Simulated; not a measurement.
# NiGe+ (quartet): PBE, r2SCAN, PBE0, B3LYP, wB97M-V, B2PLYP, RPA-PBE over vertical gaps between states, def2-SVP

How well do these functionals follow the top wave-function level for NiGe+ (quartet) over vertical gaps between states?

The runs use an electronic-structure code, Gaussian basis; def2-SVP, all electrons in the functionals, frozen cores in the correlation of double hybrids and RPA.

To be run: PBE, r2SCAN, PBE0, B3LYP, wB97M-V, B2PLYP, RPA-PBE, at charge 1, quartet; charge 1, doublet; charge 1, sextet.

12 further runs of the same task are left out: 2 for a known fault of the program, 4 that didn't finish, 6 set aside as unsound or not needed. Runs told in other sessions of the task aren't counted.

### Step 1. What is computed

The geometry is a PBE0/def2-TZVP stationary point (not a proven minimum). No spin-orbit coupling is included. The filled d shell of Ge may be among the frozen orbitals whatever the setting's name suggests.

2 atoms, charge 1, spin multiplicity 4.

Atoms are counted from 1 here; the program's logs count them from 0.

Bond lengths: Ni1–Ge2 2.357 Å.

No dispersion term is added; wB97M-V holds VV10 nonlocal correlation. B3LYP takes the VWN-RPA correlation.

The geometry shown and the zero of energy belong to the point charge 1, quartet. The yardstick, UCCSD(T), and other wave-function levels (R restricted, U unrestricted, valence and pair active spaces) come from earlier runs.

### Step 2. PBE, charge 1, quartet

Contents of in.yaml:

```yaml
crystal:
  periodic: [false, false, false]
  atoms:
    - {symbol: Ni, position_ang: [0.000000, 0.000000, 0.000000]}
    - {symbol: Ge, position_ang: [0.000000, 0.000000, 2.356800]}
basis:
  gaussian: {orbitals: def2-SVP}
total_charge: 1
magnetization: {spin_polarized: true, initial_magnetization: 3}
hamiltonian: {xc: {name: PBE}}
output: {orbitals: {seedname: orbitals}}
```

On the command line:

```bash
$ dft run in.yaml --threads 1 --pin off --events-out ev --progress --plain --max-ram 2393MiB
```

What it wrote:

```text
Functional definition: PBE
  name "PBE"
  cite "Perdew, Burke & Ernzerhof, Phys. Rev. Lett. 77, 3865 (1996) doi:10.1103/PhysRevLett.77.3865"
  parent pbe
  parameter kappa = 0.804
  parameter beta = 0.06672455060314922
  exchange = pbe_x(kappa = kappa, mu = beta*pi^2/3)
  correlation = pbe_c(beta = beta)
743 factors; their error is unknown
mean field evaluation 1: about -97458.1701 eV, gradient 1.3e2 eV
mean field evaluation 2: about -96456.3619 eV, gradient 3.4e2 eV
mean field evaluation 4: about -97514.1263 eV, gradient 4.9e1 eV
mean field evaluation 8: about -97522.8401 eV, gradient 1.9e1 eV
mean field evaluation 16: about -97524.4479 eV, gradient 1.5e-2 eV
mean field evaluation 32: about -97524.4507 eV, gradient 8.7e-3 eV
mean field evaluation 64: about -97524.4508 eV, gradient 4.2e-3 eV
mean field evaluation 96: about -97524.4471 eV, gradient 2.0e-1 eV
mean field evaluation 128: about -97523.5749 eV, gradient 9.5e0 eV
mean field evaluation 160: about -97522.4973 eV, gradient 6.9e0 eV
mean field evaluation 192: about -97524.0138 eV, gradient 2.0e-1 eV
mean field -97524.45075096 eV, -3583.9574606510 hartree, gradient 1.2e-6 eV, S^2 3.752901; 13 other end points of the search recorded, 0 dependent functions left out
reference -97524.45079050 eV, -3583.9574621038 hartree; 31, 28 occupied and 32, 35 virtual orbitals, 743 factors
Total energy: -97524.45079050 eV, -3583.9574621038 hartree
```

It took 30 s on 1 thread of Arm Neoverse V1, shared host.

From the report: ⟨S²⟩ of the determinant 3.753 (pure quartet: 3.75).

### Step 3. PBE, charge 1, doublet

Edit in.yaml of step 2 so:

```diff
@@ -8,3 +8,3 @@
 total_charge: 1
-magnetization: {spin_polarized: true, initial_magnetization: 3}
+magnetization: {spin_polarized: true, initial_magnetization: 1}
 hamiltonian: {xc: {name: PBE}}
```

Launched as before.

What it wrote, shortened:

```text
Functional definition: PBE
  name "PBE"
  cite "Perdew, Burke & Ernzerhof, Phys. Rev. Lett. 77, 3865 (1996) doi:10.1103/PhysRevLett.77.3865"
  parent pbe
[...]
743 factors; their error is unknown
[...]
mean field -97525.27376252 eV, -3583.9877057679 hartree, gradient 1.5e-5 eV, S^2 0.840366; 17 other end points of the search recorded, 0 dependent functions left out
reference -97525.27379956 eV, -3583.9877071290 hartree; 30, 29 occupied and 33, 34 virtual orbitals, 743 factors
Total energy: -97525.27379956 eV, -3583.9877071290 hartree
```

It took 31 s on 1 thread of Arm Neoverse V1, shared host.

From the report: ⟨S²⟩ of the determinant 0.840 (pure doublet: 0.75).

From charge 1, quartet: -79.4 kJ/mol.

### Step 4. PBE, charge 1, sextet

Edit in.yaml of step 3 so:

```diff
@@ -8,3 +8,3 @@
 total_charge: 1
-magnetization: {spin_polarized: true, initial_magnetization: 1}
+magnetization: {spin_polarized: true, initial_magnetization: 5}
 hamiltonian: {xc: {name: PBE}}
```

The command is unchanged.

What it wrote, shortened:

```text
Functional definition: PBE
  name "PBE"
  cite "Perdew, Burke & Ernzerhof, Phys. Rev. Lett. 77, 3865 (1996) doi:10.1103/PhysRevLett.77.3865"
  parent pbe
[...]
743 factors; their error is unknown
[...]
mean field -97521.67055887 eV, -3583.8552904759 hartree, gradient 1.1e-5 eV, S^2 8.752139; 11 other end points of the search recorded, 0 dependent functions left out
reference -97521.67059171 eV, -3583.8552916827 hartree; 32, 27 occupied and 31, 36 virtual orbitals, 743 factors
Total energy: -97521.67059171 eV, -3583.8552916827 hartree
```

Run time: 18 s. Hardware: 1 thread of Arm Neoverse V1, shared host.

From the report: ⟨S²⟩ of the determinant 8.752 (pure sextet: 8.75).

From charge 1, quartet: +268.2 kJ/mol.

### Step 5. r2SCAN, charge 1, quartet

Contents of in.yaml:

```yaml
crystal:
  periodic: [false, false, false]
  atoms:
    - {symbol: Ni, position_ang: [0.000000, 0.000000, 0.000000]}
    - {symbol: Ge, position_ang: [0.000000, 0.000000, 2.356800]}
basis:
  gaussian: {orbitals: def2-SVP}
total_charge: 1
magnetization: {spin_polarized: true, initial_magnetization: 3}
hamiltonian: {xc: {name: r2SCAN}}
output: {forces: true}
```

Same command.

What it wrote, shortened:

```text
Functional definition: r2SCAN
  name "r2SCAN"
  cite "Furness, Kaplan, Ning, Perdew & Sun, J. Phys. Chem. Lett. 11, 8208 (2020) doi:10.1021/acs.jpclett.0c02405"
  cite "Furness, Kaplan, Ning, Perdew & Sun, J. Phys. Chem. Lett. 11, 9248 (2020) doi:10.1021/acs.jpclett.0c03077"
  parent r2scan
[...]
743 factors; their error is unknown
[...]
mean field -97538.93099827 eV, -3584.4895999243 hartree, gradient 7.7e-7 eV, S^2 3.756496; 8 other end points of the search recorded, 0 dependent functions left out
[...]
reference -97538.93101424 eV, -3584.4896005112 hartree; 31, 28 occupied and 32, 35 virtual orbitals, 743 factors
Total energy: -97538.93101424 eV, -3584.4896005112 hartree
Atom 0 at     0.000000     0.000000     0.000000 Å, force     0.000000    -0.000000     0.544566 eV/Å
Atom 1 at     0.000000     0.000000     2.356800 Å, force    -0.000000     0.000000    -0.544566 eV/Å
Dipole moment:    -0.000000    -0.000000    -0.617271 e Å
```

It took 57 s on 1 thread of Arm Neoverse V1, shared host.

From the report: ⟨S²⟩ of the determinant 3.756 (pure quartet: 3.75).

### Step 6. r2SCAN, charge 1, doublet

Edit in.yaml of step 5 so:

```diff
@@ -8,4 +8,3 @@
 total_charge: 1
-magnetization: {spin_polarized: true, initial_magnetization: 3}
+magnetization: {spin_polarized: true, initial_magnetization: 1}
 hamiltonian: {xc: {name: r2SCAN}}
-output: {forces: true}
```

Launched as before.

What it wrote, shortened:

```text
Functional definition: r2SCAN
  name "r2SCAN"
  cite "Furness, Kaplan, Ning, Perdew & Sun, J. Phys. Chem. Lett. 11, 8208 (2020) doi:10.1021/acs.jpclett.0c02405"
  cite "Furness, Kaplan, Ning, Perdew & Sun, J. Phys. Chem. Lett. 11, 9248 (2020) doi:10.1021/acs.jpclett.0c03077"
  parent r2scan
[...]
743 factors; their error is unknown
[...]
mean field -97539.45183484 eV, -3584.5087403152 hartree, gradient 2.8e-6 eV, S^2 0.991865; 19 other end points of the search recorded, 0 dependent functions left out
reference -97539.45185058 eV, -3584.5087408938 hartree; 30, 29 occupied and 33, 34 virtual orbitals, 743 factors
Total energy: -97539.45185058 eV, -3584.5087408938 hartree
```

Wall time 1.7 min (1 thread of Arm Neoverse V1, shared host).

From the report: ⟨S²⟩ of the determinant 0.992 (pure doublet: 0.75).

From charge 1, quartet: -50.3 kJ/mol.

### Step 7. r2SCAN, charge 1, sextet

Edit in.yaml of step 6 so:

```diff
@@ -8,3 +8,3 @@
 total_charge: 1
-magnetization: {spin_polarized: true, initial_magnetization: 1}
+magnetization: {spin_polarized: true, initial_magnetization: 5}
 hamiltonian: {xc: {name: r2SCAN}}
```

Same command.

What it wrote, shortened:

```text
Functional definition: r2SCAN
  name "r2SCAN"
  cite "Furness, Kaplan, Ning, Perdew & Sun, J. Phys. Chem. Lett. 11, 8208 (2020) doi:10.1021/acs.jpclett.0c02405"
  cite "Furness, Kaplan, Ning, Perdew & Sun, J. Phys. Chem. Lett. 11, 9248 (2020) doi:10.1021/acs.jpclett.0c03077"
  parent r2scan
[...]
743 factors; their error is unknown
[...]
mean field -97536.88170524 eV, -3584.4142897946 hartree, gradient 6.1e-6 eV, S^2 8.759276; 6 other end points of the search recorded, 0 dependent functions left out
reference -97536.88171649 eV, -3584.4142902079 hartree; 32, 27 occupied and 31, 36 virtual orbitals, 743 factors
Total energy: -97536.88171649 eV, -3584.4142902079 hartree
```

Wall time 21 s (1 thread of Arm Neoverse V1, shared host).

From the report: ⟨S²⟩ of the determinant 8.759 (pure sextet: 8.75).

From charge 1, quartet: +197.7 kJ/mol.

### Step 8. PBE0, charge 1, quartet

Edit in.yaml of step 7 so:

```diff
@@ -8,3 +8,4 @@
 total_charge: 1
-magnetization: {spin_polarized: true, initial_magnetization: 5}
-hamiltonian: {xc: {name: r2SCAN}}
+magnetization: {spin_polarized: true, initial_magnetization: 3}
+hamiltonian: {xc: {name: PBE0}}
+output: {forces: true, orbitals: {seedname: orbitals}}
```

The command is unchanged.

What it wrote, shortened:

```text
Functional definition: PBE0
  name "PBE0"
  cite "Adamo & Barone, J. Chem. Phys. 110, 6158 (1999) doi:10.1063/1.478522"
  cite "Perdew, Burke & Ernzerhof, Phys. Rev. Lett. 77, 3865 (1996) doi:10.1103/PhysRevLett.77.3865"
  parent pbe
[...]
648 factors; integrals over basis functions are off by at most 7.7e-4 eV
[...]
mean field -97525.92221261 eV, -3584.0115358689 hartree, gradient 1.6e-8 eV, S^2 3.758207; 4 other end points of the search recorded, 0 dependent functions left out
[...]
reference -97525.92224242 eV, -3584.0115369647 hartree; 31, 28 occupied and 32, 35 virtual orbitals, 648 factors
Total energy: -97525.92224242 eV, -3584.0115369647 hartree
Atom 0 at     0.000000     0.000000     0.000000 Å, force    -0.000000    -0.000000     0.360996 eV/Å
Atom 1 at     0.000000     0.000000     2.356800 Å, force     0.000000     0.000000    -0.360996 eV/Å
Dipole moment:    -0.000000    -0.000000    -0.572147 e Å
```

Run time: 24 s. Hardware: 1 thread of Arm Neoverse V1, shared host.

From the report: ⟨S²⟩ of the determinant 3.758 (pure quartet: 3.75).

### Step 9. PBE0, charge 1, doublet

Edit in.yaml of step 8 so:

```diff
@@ -8,4 +8,4 @@
 total_charge: 1
-magnetization: {spin_polarized: true, initial_magnetization: 3}
+magnetization: {spin_polarized: true, initial_magnetization: 1}
 hamiltonian: {xc: {name: PBE0}}
-output: {forces: true, orbitals: {seedname: orbitals}}
+output: {orbitals: {seedname: orbitals}}
```

Same command.

What it wrote, shortened:

```text
Functional definition: PBE0
  name "PBE0"
  cite "Adamo & Barone, J. Chem. Phys. 110, 6158 (1999) doi:10.1063/1.478522"
  cite "Perdew, Burke & Ernzerhof, Phys. Rev. Lett. 77, 3865 (1996) doi:10.1103/PhysRevLett.77.3865"
  parent pbe
[...]
648 factors; integrals over basis functions are off by at most 7.7e-4 eV
[...]
mean field -97526.37553320 eV, -3584.0281950934 hartree, gradient 3.9e-6 eV, S^2 0.798598; 3 other end points of the search recorded, 0 dependent functions left out
reference -97526.37556100 eV, -3584.0281961151 hartree; 30, 29 occupied and 33, 34 virtual orbitals, 648 factors
Total energy: -97526.37556100 eV, -3584.0281961151 hartree
```

Wall time 21 s (1 thread of Arm Neoverse V1, shared host).

From the report: ⟨S²⟩ of the determinant 0.799 (pure doublet: 0.75).

From charge 1, quartet: -43.7 kJ/mol.

### Step 10. PBE0, charge 1, sextet

Edit in.yaml of step 9 so:

```diff
@@ -8,3 +8,3 @@
 total_charge: 1
-magnetization: {spin_polarized: true, initial_magnetization: 1}
+magnetization: {spin_polarized: true, initial_magnetization: 5}
 hamiltonian: {xc: {name: PBE0}}
```

Same command.

What it wrote, shortened:

```text
Functional definition: PBE0
  name "PBE0"
  cite "Adamo & Barone, J. Chem. Phys. 110, 6158 (1999) doi:10.1063/1.478522"
  cite "Perdew, Burke & Ernzerhof, Phys. Rev. Lett. 77, 3865 (1996) doi:10.1103/PhysRevLett.77.3865"
  parent pbe
[...]
648 factors; integrals over basis functions are off by at most 7.7e-4 eV
[...]
mean field -97523.84025006 eV, -3583.9350251565 hartree, gradient 7.5e-6 eV, S^2 8.756946; 2 other end points of the search recorded, 0 dependent functions left out
reference -97523.84027411 eV, -3583.9350260403 hartree; 32, 27 occupied and 31, 36 virtual orbitals, 648 factors
Total energy: -97523.84027411 eV, -3583.9350260403 hartree
```

Run time: 6 s. Hardware: 1 thread of Arm Neoverse V1, shared host.

From the report: ⟨S²⟩ of the determinant 8.757 (pure sextet: 8.75).

From charge 1, quartet: +200.9 kJ/mol.

The fields below are evaluated on a grid from the run's orbitals.

Frontier orbitals at PBE0/def2-SVP (alpha spin), with the share of their density that lies nearest to each atom:

| orbital | energy (eV) | lies on |
| --- | --- | --- |
| HOMO | -11.07 | Ge2 81 %; Ni1 19 % |
| LUMO | -8.81 | Ni1 62 %; Ge2 38 % |

ELF in a plane through or near 2 of the atoms.

Ten even steps from '0' (0.00) to '9' (0.75):
```
0000000000000000011100000000
0000000011111111233321000000
0000001122333223456542110000
0000001111223445789874210000
0000000011123456899986320000
0000000111123568998997431000
0000001222223567655567641000
0000001355532565322235652000
0000001399962453378523542000
0000000393562442695833442000
0000000383461442684833442000
0000001399962453389523542000
0000001356532565333235652000
0000001222223567655567641000
0000000111123568999997431000
0000000011123456899986320000
0000001111223445788874210000
0000000122332223456542110000
0000000011111111233321000000
0000000000000000011100000000
```
The map spans 7.6 Å across and 5.2 Å up, centred on the molecule. Atoms in the plane (x, y in Å): Ni1 (-1.2, 0.0), Ge2 (1.2, 0.0).

On the surface of density 0.002 e/bohr³ the electrostatic potential runs from 4.58 V near Ge2 to 9.62 V near Ni1.

The spin density lies nearest to Ni1 58 %; Ge2 42 %.

### Step 11. B3LYP, charge 1, quartet

Contents of in.yaml:

```yaml
crystal:
  periodic: [false, false, false]
  atoms:
    - {symbol: Ni, position_ang: [0.000000, 0.000000, 0.000000]}
    - {symbol: Ge, position_ang: [0.000000, 0.000000, 2.356800]}
basis:
  gaussian: {orbitals: def2-SVP}
total_charge: 1
magnetization: {spin_polarized: true, initial_magnetization: 3}
hamiltonian: {xc: {name: B3LYP}}
```

The command is unchanged.

What it wrote, shortened:

```text
Functional definition: B3LYP
  name "B3LYP"
  cite "Stephens, Devlin, Chabalowski & Frisch, J. Phys. Chem. 98, 11623 (1994) doi:10.1021/j100096a001"
  cite "Becke, Phys. Rev. A 38, 3098 (1988) doi:10.1103/PhysRevA.38.3098"
  cite "Lee, Yang & Parr, Phys. Rev. B 37, 785 (1988) doi:10.1103/PhysRevB.37.785"
  cite "Vosko, Wilk & Nusair, Can. J. Phys. 58, 1200 (1980) doi:10.1139/p80-159"
[...]
648 factors; integrals over basis functions are off by at most 7.7e-4 eV
[...]
mean field -97541.93251911 eV, -3584.5999037808 hartree, gradient 9.1e-6 eV, S^2 3.754979; 6 other end points of the search recorded, 0 dependent functions left out
reference -97541.93271958 eV, -3584.5999111480 hartree; 31, 28 occupied and 32, 35 virtual orbitals, 648 factors
Total energy: -97541.93271958 eV, -3584.5999111480 hartree
```

Run time: 18 s. Hardware: 1 thread of Arm Neoverse V1, shared host.

From the report: ⟨S²⟩ of the determinant 3.755 (pure quartet: 3.75).

### Step 12. B3LYP, charge 1, doublet

Edit in.yaml of step 11 so:

```diff
@@ -8,3 +8,3 @@
 total_charge: 1
-magnetization: {spin_polarized: true, initial_magnetization: 3}
+magnetization: {spin_polarized: true, initial_magnetization: 1}
 hamiltonian: {xc: {name: B3LYP}}
```

The command is unchanged.

What it wrote, shortened:

```text
Functional definition: B3LYP
  name "B3LYP"
  cite "Stephens, Devlin, Chabalowski & Frisch, J. Phys. Chem. 98, 11623 (1994) doi:10.1021/j100096a001"
  cite "Becke, Phys. Rev. A 38, 3098 (1988) doi:10.1103/PhysRevA.38.3098"
  cite "Lee, Yang & Parr, Phys. Rev. B 37, 785 (1988) doi:10.1103/PhysRevB.37.785"
  cite "Vosko, Wilk & Nusair, Can. J. Phys. 58, 1200 (1980) doi:10.1139/p80-159"
[...]
648 factors; integrals over basis functions are off by at most 7.7e-4 eV
[...]
mean field -97542.60373363 eV, -3584.6245704594 hartree, gradient 1.6e-6 eV, S^2 0.798643; 3 other end points of the search recorded, 0 dependent functions left out
reference -97542.60393029 eV, -3584.6245776864 hartree; 30, 29 occupied and 33, 34 virtual orbitals, 648 factors
Total energy: -97542.60393029 eV, -3584.6245776864 hartree
```

Wall time 19 s (1 thread of Arm Neoverse V1, shared host).

From the report: ⟨S²⟩ of the determinant 0.799 (pure doublet: 0.75).

From charge 1, quartet: -64.8 kJ/mol.

### Step 13. B3LYP, charge 1, sextet

Edit in.yaml of step 12 so:

```diff
@@ -8,3 +8,3 @@
 total_charge: 1
-magnetization: {spin_polarized: true, initial_magnetization: 1}
+magnetization: {spin_polarized: true, initial_magnetization: 5}
 hamiltonian: {xc: {name: B3LYP}}
```

The command is unchanged.

What it wrote, shortened:

```text
Functional definition: B3LYP
  name "B3LYP"
  cite "Stephens, Devlin, Chabalowski & Frisch, J. Phys. Chem. 98, 11623 (1994) doi:10.1021/j100096a001"
  cite "Becke, Phys. Rev. A 38, 3098 (1988) doi:10.1103/PhysRevA.38.3098"
  cite "Lee, Yang & Parr, Phys. Rev. B 37, 785 (1988) doi:10.1103/PhysRevB.37.785"
  cite "Vosko, Wilk & Nusair, Can. J. Phys. 58, 1200 (1980) doi:10.1139/p80-159"
[...]
648 factors; integrals over basis functions are off by at most 7.7e-4 eV
[...]
mean field -97539.49186533 eV, -3584.5102114085 hartree, gradient 7.7e-7 eV, S^2 8.754298; 5 other end points of the search recorded, 0 dependent functions left out
reference -97539.49204738 eV, -3584.5102180989 hartree; 32, 27 occupied and 31, 36 virtual orbitals, 648 factors
Total energy: -97539.49204738 eV, -3584.5102180989 hartree
```

Run time: 13 s. Hardware: 1 thread of Arm Neoverse V1, shared host.

From the report: ⟨S²⟩ of the determinant 8.754 (pure sextet: 8.75).

From charge 1, quartet: +235.5 kJ/mol.

### Step 14. wB97M-V, charge 1, quartet

Edit in.yaml of step 13 so:

```diff
@@ -8,3 +8,4 @@
 total_charge: 1
-magnetization: {spin_polarized: true, initial_magnetization: 5}
-hamiltonian: {xc: {name: B3LYP}}
+magnetization: {spin_polarized: true, initial_magnetization: 3}
+hamiltonian: {xc: {name: wB97M-V}}
+output: {forces: true, orbitals: {seedname: orbitals}}
```

The command is unchanged.

What it wrote, shortened:

```text
Functional definition: wB97M-V
  name "wB97M-V"
  cite "Mardirossian & Head-Gordon, J. Chem. Phys. 144, 214110 (2016) doi:10.1063/1.4952647"
  cite "Becke, J. Chem. Phys. 107, 8554 (1997) doi:10.1063/1.475007"
  cite "Vydrov & Van Voorhis, J. Chem. Phys. 133, 244103 (2010) doi:10.1063/1.3521275"
  # Of w^i u^j: cxij and so on, Table III.
[...]
  gx(w, u) = 1 - cx + cx01*u + cx10*w
  gss(w, u) = css00 + css04*u^4 + css10*w + css20*w^2 + css43*w^4*u^3
  gos(w, u) = cos00 + cos10*w + (cos20 + cos21*u)*w^2 + (cos60 + cos61*u)*w^6
[...]
      + integral(e_c_pw_mod_opposite_spin*gos(b97_w_opposite, b97_u_opposite)) + vv10(b, c)
648 factors; integrals over basis functions are off by at most 7.7e-4 eV
126 factors; integrals over basis functions are off by at most 7.0e-5 eV
[...]
mean field -97534.11358136 eV, -3584.3125631182 hartree, gradient 8.2e-6 eV, S^2 3.762695; 5 other end points of the search recorded, 0 dependent functions left out
[...]
reference -97534.11362464 eV, -3584.3125647087 hartree; 31, 28 occupied and 32, 35 virtual orbitals, 648 factors
Total energy: -97534.11362464 eV, -3584.3125647087 hartree
Atom 0 at     0.000000     0.000000     0.000000 Å, force    -0.000000    -0.000000     0.574790 eV/Å
Atom 1 at     0.000000     0.000000     2.356800 Å, force     0.000000     0.000000    -0.574790 eV/Å
Dipole moment:    -0.000000    -0.000000    -0.577854 e Å
```

Run time: 1.8 min. Hardware: 1 thread of Arm Neoverse V1, shared host; peak memory 0.32 GiB.

From the report: ⟨S²⟩ of the determinant 3.763 (pure quartet: 3.75).

### Step 15. wB97M-V, charge 1, doublet

Edit in.yaml of step 14 so:

```diff
@@ -8,4 +8,4 @@
 total_charge: 1
-magnetization: {spin_polarized: true, initial_magnetization: 3}
+magnetization: {spin_polarized: true, initial_magnetization: 1}
 hamiltonian: {xc: {name: wB97M-V}}
-output: {forces: true, orbitals: {seedname: orbitals}}
+output: {orbitals: {seedname: orbitals}}
```

Launched as before.

What it wrote, shortened:

```text
Functional definition: wB97M-V
  name "wB97M-V"
  cite "Mardirossian & Head-Gordon, J. Chem. Phys. 144, 214110 (2016) doi:10.1063/1.4952647"
  cite "Becke, J. Chem. Phys. 107, 8554 (1997) doi:10.1063/1.475007"
  cite "Vydrov & Van Voorhis, J. Chem. Phys. 133, 244103 (2010) doi:10.1063/1.3521275"
  # Of w^i u^j: cxij and so on, Table III.
[...]
  gx(w, u) = 1 - cx + cx01*u + cx10*w
  gss(w, u) = css00 + css04*u^4 + css10*w + css20*w^2 + css43*w^4*u^3
  gos(w, u) = cos00 + cos10*w + (cos20 + cos21*u)*w^2 + (cos60 + cos61*u)*w^6
[...]
      + integral(e_c_pw_mod_opposite_spin*gos(b97_w_opposite, b97_u_opposite)) + vv10(b, c)
648 factors; integrals over basis functions are off by at most 7.7e-4 eV
126 factors; integrals over basis functions are off by at most 7.0e-5 eV
[...]
mean field -97534.77591997 eV, -3584.3369036133 hartree, gradient 2.8e-6 eV, S^2 0.773170; 4 other end points of the search recorded, 0 dependent functions left out
reference -97534.77596355 eV, -3584.3369052150 hartree; 30, 29 occupied and 33, 34 virtual orbitals, 648 factors
Total energy: -97534.77596355 eV, -3584.3369052150 hartree
```

Wall time 53 s (1 thread of Arm Neoverse V1, shared host); peak memory 0.31 GiB.

From the report: ⟨S²⟩ of the determinant 0.773 (pure doublet: 0.75).

From charge 1, quartet: -63.9 kJ/mol.

(Part 1 of 2 ends here.)
